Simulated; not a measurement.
**The zinc atom (singlet): density functionals in def2-SVPD**

Aim: run the zinc atom (singlet) with a set of functionals in one basis and compare levels, spin and time.

The runs use an electronic-structure code, Gaussian basis; def2-SVPD, all electrons in the functionals, frozen cores in the correlation of double hybrids and RPA.

To be run: SPW92, PBE, BLYP, revPBE, r2SCAN, B97M-V, PBE0, B3LYP, r2SCANh, r2SCAN0, BHLYP, CAM-B3LYP, wB97X-V, wB97M-V, HSE06, B2PLYP, PBE-QIDH, RPA-PBE.

## 1. The atom

A free atom, in its lowest state of this spin that the program finds.

1 atom, charge 0, spin multiplicity 1.

No dispersion term is added; B97M-V, wB97X-V, wB97M-V hold VV10 nonlocal correlation. B3LYP takes the VWN-RPA correlation. HSE06 is the plane-wave form.

## 2. SPW92 (restricted)

File in.yaml:

```yaml
crystal:
  periodic: [false, false, false]
  atoms:
    - {symbol: Zn, position_ang: [0.000000, 0.000000, 0.000000]}
basis:
  gaussian: {orbitals: def2-SVPD}
hamiltonian: {xc: {name: SPW92}}
```

Started as:

```console
$ dft run in.yaml --threads 1 --pin off --events-out ev --progress --plain --max-ram 2393MiB
```

What it wrote:

```text
Functional definition: SPW92
  name "SPW92"
  cite "Dirac, Proc. Camb. Phil. Soc. 26, 376 (1930) doi:10.1017/S0305004100016108"
  cite "Slater, Phys. Rev. 81, 385 (1951) doi:10.1103/PhysRev.81.385"
  cite "Perdew & Wang, Phys. Rev. B 45, 13244 (1992) doi:10.1103/PhysRevB.45.13244"
  exchange = slater_x
  correlation = pw_c
379 factors; their error is unknown
mean field evaluation 1: about -48333.0147 eV, gradient 2.0e1 eV
mean field evaluation 2: about -48332.4137 eV, gradient 3.1e1 eV
mean field evaluation 4: about -48333.4375 eV, gradient 6.7e-2 eV
mean field evaluation 8: about -48333.4159 eV, gradient 3.7e-5 eV
mean field -48333.41592954 eV, -1776.2202738446 hartree, gradient 3.5e-5 eV, S^2 0.000000; 0 other end points of the search recorded, 0 dependent functions left out
reference -48333.41595595 eV, -1776.2202748151 hartree; 15, 15 occupied and 19, 19 virtual orbitals, 379 factors
Total energy: -48333.41595595 eV, -1776.2202748151 hartree
```

Run time: 0.21 s. Hardware: 1 thread of Arm Neoverse V2, shared host.

## 3. PBE (restricted)

Changes to in.yaml since step 2:

```diff
@@ -6,2 +6,3 @@
   gaussian: {orbitals: def2-SVPD}
-hamiltonian: {xc: {name: SPW92}}
+hamiltonian: {xc: {name: PBE}}
+output: {orbitals: {seedname: orbitals}}
```

Launched as before.

What it wrote:

```text
Functional definition: PBE
  name "PBE"
  cite "Perdew, Burke & Ernzerhof, Phys. Rev. Lett. 77, 3865 (1996) doi:10.1103/PhysRevLett.77.3865"
  parent pbe
  parameter kappa = 0.804
  parameter beta = 0.06672455060314922
  exchange = pbe_x(kappa = kappa, mu = beta*pi^2/3)
  correlation = pbe_c(beta = beta)
379 factors; their error is unknown
mean field evaluation 1: about -48404.7891 eV, gradient 1.8e1 eV
mean field evaluation 2: about -48404.3457 eV, gradient 2.6e1 eV
mean field evaluation 4: about -48405.1109 eV, gradient 5.6e-2 eV
mean field evaluation 8: about -48405.0895 eV, gradient 4.5e-5 eV
mean field -48405.08946089 eV, -1778.8542275397 hartree, gradient 4.3e-5 eV, S^2 0.000000; 0 other end points of the search recorded, 0 dependent functions left out
reference -48405.08948813 eV, -1778.8542285408 hartree; 15, 15 occupied and 19, 19 virtual orbitals, 379 factors
Total energy: -48405.08948813 eV, -1778.8542285408 hartree
```

Wall time 0.3 s (1 thread of Arm Neoverse V2, shared host).

## 4. BLYP (restricted)

File in.yaml:

```yaml
crystal:
  periodic: [false, false, false]
  atoms:
    - {symbol: Zn, position_ang: [0.000000, 0.000000, 0.000000]}
basis:
  gaussian: {orbitals: def2-SVPD}
hamiltonian: {xc: {name: BLYP}}
```

Same command.

What it wrote:

```text
Functional definition: BLYP
  name "BLYP"
  cite "Becke, Phys. Rev. A 38, 3098 (1988) doi:10.1103/PhysRevA.38.3098"
  cite "Lee, Yang & Parr, Phys. Rev. B 37, 785 (1988) doi:10.1103/PhysRevB.37.785"
  parameter beta = 0.0042
  parameter a = 0.04918
  parameter b = 0.132
  parameter c = 0.2533
  parameter d = 0.349
  exchange = b88_x(beta = beta)
  correlation = lyp_c(a = a, b = b, c = c, d = d)
379 factors; their error is unknown
mean field evaluation 1: about -48414.5250 eV, gradient 2.0e1 eV
mean field evaluation 2: about -48413.9524 eV, gradient 3.0e1 eV
mean field evaluation 4: about -48414.9291 eV, gradient 8.6e-2 eV
mean field evaluation 8: about -48414.9075 eV, gradient 2.0e-5 eV
mean field -48414.90753691 eV, -1779.2150351784 hartree, gradient 9.0e-6 eV, S^2 0.000000; 0 other end points of the search recorded, 0 dependent functions left out
reference -48414.90773634 eV, -1779.2150425075 hartree; 15, 15 occupied and 19, 19 virtual orbitals, 379 factors
Total energy: -48414.90773634 eV, -1779.2150425075 hartree
```

Wall time 0.33 s (1 thread of Arm Neoverse V2, shared host).

## 5. revPBE (restricted)

Changes to in.yaml since step 4:

```diff
@@ -6,2 +6,2 @@
   gaussian: {orbitals: def2-SVPD}
-hamiltonian: {xc: {name: BLYP}}
+hamiltonian: {xc: {name: revPBE}}
```

Same command.

What it wrote:

```text
Functional definition: revPBE
  name "revPBE"
  cite "Zhang & Yang, Phys. Rev. Lett. 80, 890 (1998) doi:10.1103/PhysRevLett.80.890"
  cite "Perdew, Burke & Ernzerhof, Phys. Rev. Lett. 77, 3865 (1996) doi:10.1103/PhysRevLett.77.3865"
  parameter kappa = 1.245
  parameter beta = 0.06672455060314922
  exchange = pbe_x(kappa = kappa, mu = beta*pi^2/3)
  correlation = pbe_c(beta = beta)
379 factors; their error is unknown
mean field evaluation 1: about -48408.9402 eV, gradient 1.7e1 eV
mean field evaluation 2: about -48408.5513 eV, gradient 2.5e1 eV
mean field evaluation 4: about -48409.2271 eV, gradient 5.1e-2 eV
mean field evaluation 8: about -48409.2056 eV, gradient 1.2e-5 eV
mean field -48409.20555477 eV, -1779.0054911997 hartree, gradient 5.1e-6 eV, S^2 0.000000; 0 other end points of the search recorded, 0 dependent functions left out
reference -48409.20558863 eV, -1779.0054924443 hartree; 15, 15 occupied and 19, 19 virtual orbitals, 379 factors
Total energy: -48409.20558863 eV, -1779.0054924443 hartree
```

It took 0.27 s on 1 thread of Arm Neoverse V2, shared host.

## 6. r2SCAN (restricted)

Changes to in.yaml since step 5:

```diff
@@ -6,2 +6,2 @@
   gaussian: {orbitals: def2-SVPD}
-hamiltonian: {xc: {name: revPBE}}
+hamiltonian: {xc: {name: r2SCAN}}
```

Same command.

What it wrote:

```text
Functional definition: r2SCAN
  name "r2SCAN"
  cite "Furness, Kaplan, Ning, Perdew & Sun, J. Phys. Chem. Lett. 11, 8208 (2020) doi:10.1021/acs.jpclett.0c02405"
  cite "Furness, Kaplan, Ning, Perdew & Sun, J. Phys. Chem. Lett. 11, 9248 (2020) doi:10.1021/acs.jpclett.0c03077"
  parent r2scan
  parameter k0 = 0.174
  parameter k1 = 0.065
  parameter a1 = 4.9479
  exchange = r2scan_x(k0 = k0, k1 = k1, a1 = a1)
  correlation = r2scan_c
379 factors; their error is unknown
mean field evaluation 1: about -48411.8095 eV, gradient 1.1e1 eV
mean field evaluation 2: about -48411.6631 eV, gradient 1.6e1 eV
mean field evaluation 4: about -48411.9426 eV, gradient 1.2e-1 eV
mean field evaluation 8: about -48411.9180 eV, gradient 7.0e-4 eV
mean field -48411.91802589 eV, -1779.1051726747 hartree, gradient 5.5e-5 eV, S^2 0.000000; 0 other end points of the search recorded, 0 dependent functions left out
reference -48411.91803572 eV, -1779.1051730360 hartree; 15, 15 occupied and 19, 19 virtual orbitals, 379 factors
Total energy: -48411.91803572 eV, -1779.1051730360 hartree
```

It took 0.78 s on 1 thread of Arm Neoverse V2, shared host.

## 7. B97M-V (restricted)

Changes to in.yaml since step 6:

```diff
@@ -6,2 +6,2 @@
   gaussian: {orbitals: def2-SVPD}
-hamiltonian: {xc: {name: r2SCAN}}
+hamiltonian: {xc: {name: B97M-V}}
```

Launched as before.

What it wrote, cut to the lines that bear on the results:

```text
Functional definition: B97M-V
  name "B97M-V"
  cite "Mardirossian & Head-Gordon, J. Chem. Phys. 142, 074111 (2015) doi:10.1063/1.4907719"
  cite "Becke, J. Chem. Phys. 107, 8554 (1997) doi:10.1063/1.475007"
  cite "Vydrov & Van Voorhis, J. Chem. Phys. 133, 244103 (2010) doi:10.1063/1.3521275"
  # Of w^i u^j: cxij and so on, Table III.
[...]
  gx(w, u) = cx00 + cx01*u + cx02*u^2 + (cx10 + cx11*u)*w
  gss(w, u) = css00 + css02*u^2 + css10*w + (css32*w^3 + css42*w^4)*u^2
  gos(w, u) = cos00 + cos01*u + cos03*u^3 + cos10*w + cos32*w^3*u^2
[...]
      + integral(e_c_pw_mod_opposite_spin*gos(b97_w_opposite, b97_u_opposite)) + vv10(b, c)
379 factors; their error is unknown
[...]
mean field -48402.96359417 eV, -1778.7761033788 hartree, gradient 3.6e-5 eV, S^2 0.000000; 0 other end points of the search recorded, 0 dependent functions left out
reference -48402.96363417 eV, -1778.7761048485 hartree; 15, 15 occupied and 19, 19 virtual orbitals, 379 factors
Total energy: -48402.96363417 eV, -1778.7761048485 hartree
```

It took 1.1 s on 1 thread of Arm Neoverse V2, shared host.

## 8. PBE0 (restricted)

Changes to in.yaml since step 7:

```diff
@@ -6,2 +6,3 @@
   gaussian: {orbitals: def2-SVPD}
-hamiltonian: {xc: {name: B97M-V}}
+hamiltonian: {xc: {name: PBE0}}
+output: {orbitals: {seedname: orbitals}}
```

Same command.

What it wrote:

```text
Functional definition: PBE0
  name "PBE0"
  cite "Adamo & Barone, J. Chem. Phys. 110, 6158 (1999) doi:10.1063/1.478522"
  cite "Perdew, Burke & Ernzerhof, Phys. Rev. Lett. 77, 3865 (1996) doi:10.1103/PhysRevLett.77.3865"
  parent pbe
  parameter a = 0.25
  parameter kappa = 0.804
  parameter beta = 0.06672455060314922
  exchange = (1 - a)*pbe_x(kappa = kappa, mu = beta*pi^2/3) + a*exact_x
  correlation = pbe_c(beta = beta)
257 factors; integrals over basis functions are off by at most 7.7e-5 eV
mean field evaluation 1: about -48405.7246 eV, gradient 9.5e0 eV
mean field evaluation 2: about -48405.6629 eV, gradient 1.2e1 eV
mean field evaluation 4: about -48405.8193 eV, gradient 6.9e-2 eV
mean field evaluation 8: about -48405.8192 eV, gradient 1.9e-5 eV
mean field -48405.81924546 eV, -1778.8810466280 hartree, gradient 1.9e-5 eV, S^2 0.000000; 0 other end points of the search recorded, 0 dependent functions left out
reference -48405.81926593 eV, -1778.8810473800 hartree; 15, 15 occupied and 19, 19 virtual orbitals, 257 factors
Total energy: -48405.81926593 eV, -1778.8810473800 hartree
```

It took 0.3 s on 1 thread of Arm Neoverse V2, shared host.

## 9. B3LYP (restricted)

File in.yaml:

```yaml
crystal:
  periodic: [false, false, false]
  atoms:
    - {symbol: Zn, position_ang: [0.000000, 0.000000, 0.000000]}
basis:
  gaussian: {orbitals: def2-SVPD}
hamiltonian: {xc: {name: B3LYP}}
```

The command is unchanged.

What it wrote, cut to the lines that bear on the results:

```text
Functional definition: B3LYP
  name "B3LYP"
  cite "Stephens, Devlin, Chabalowski & Frisch, J. Phys. Chem. 98, 11623 (1994) doi:10.1021/j100096a001"
  cite "Becke, Phys. Rev. A 38, 3098 (1988) doi:10.1103/PhysRevA.38.3098"
  cite "Lee, Yang & Parr, Phys. Rev. B 37, 785 (1988) doi:10.1103/PhysRevB.37.785"
  cite "Vosko, Wilk & Nusair, Can. J. Phys. 58, 1200 (1980) doi:10.1139/p80-159"
[...]
257 factors; integrals over basis functions are off by at most 7.7e-5 eV
[...]
mean field -48414.10613465 eV, -1779.1855841885 hartree, gradient 8.5e-5 eV, S^2 0.000000; 0 other end points of the search recorded, 0 dependent functions left out
reference -48414.10628565 eV, -1779.1855897378 hartree; 15, 15 occupied and 19, 19 virtual orbitals, 257 factors
Total energy: -48414.10628565 eV, -1779.1855897378 hartree
```

Wall time 0.33 s (1 thread of Arm Neoverse V2, shared host).

## 10. r2SCANh (restricted)

Changes to in.yaml since step 9:

```diff
@@ -6,2 +6,2 @@
   gaussian: {orbitals: def2-SVPD}
-hamiltonian: {xc: {name: B3LYP}}
+hamiltonian: {xc: {name: r2SCANh}}
```

Launched as before.

What it wrote, cut to the lines that bear on the results:

```text
Functional definition: r2SCANh
  name "r2SCANh"
  cite "Bursch, Neugebauer, Ehlert & Grimme, J. Chem. Phys. 156, 134105 (2022) doi:10.1063/5.0086040"
  cite "Furness, Kaplan, Ning, Perdew & Sun, J. Phys. Chem. Lett. 11, 8208 (2020) doi:10.1021/acs.jpclett.0c02405"
  cite "Furness, Kaplan, Ning, Perdew & Sun, J. Phys. Chem. Lett. 11, 9248 (2020) doi:10.1021/acs.jpclett.0c03077"
  parent r2scan
[...]
257 factors; integrals over basis functions are off by at most 7.7e-5 eV
[...]
mean field -48411.60248802 eV, -1779.0935768721 hartree, gradient 5.0e-5 eV, S^2 0.000000; 0 other end points of the search recorded, 0 dependent functions left out
reference -48411.60249690 eV, -1779.0935771983 hartree; 15, 15 occupied and 19, 19 virtual orbitals, 257 factors
Total energy: -48411.60249690 eV, -1779.0935771983 hartree
```

Run time: 0.75 s. Hardware: 1 thread of Arm Neoverse V2, shared host.

(Part 1 of 2 ends here.)
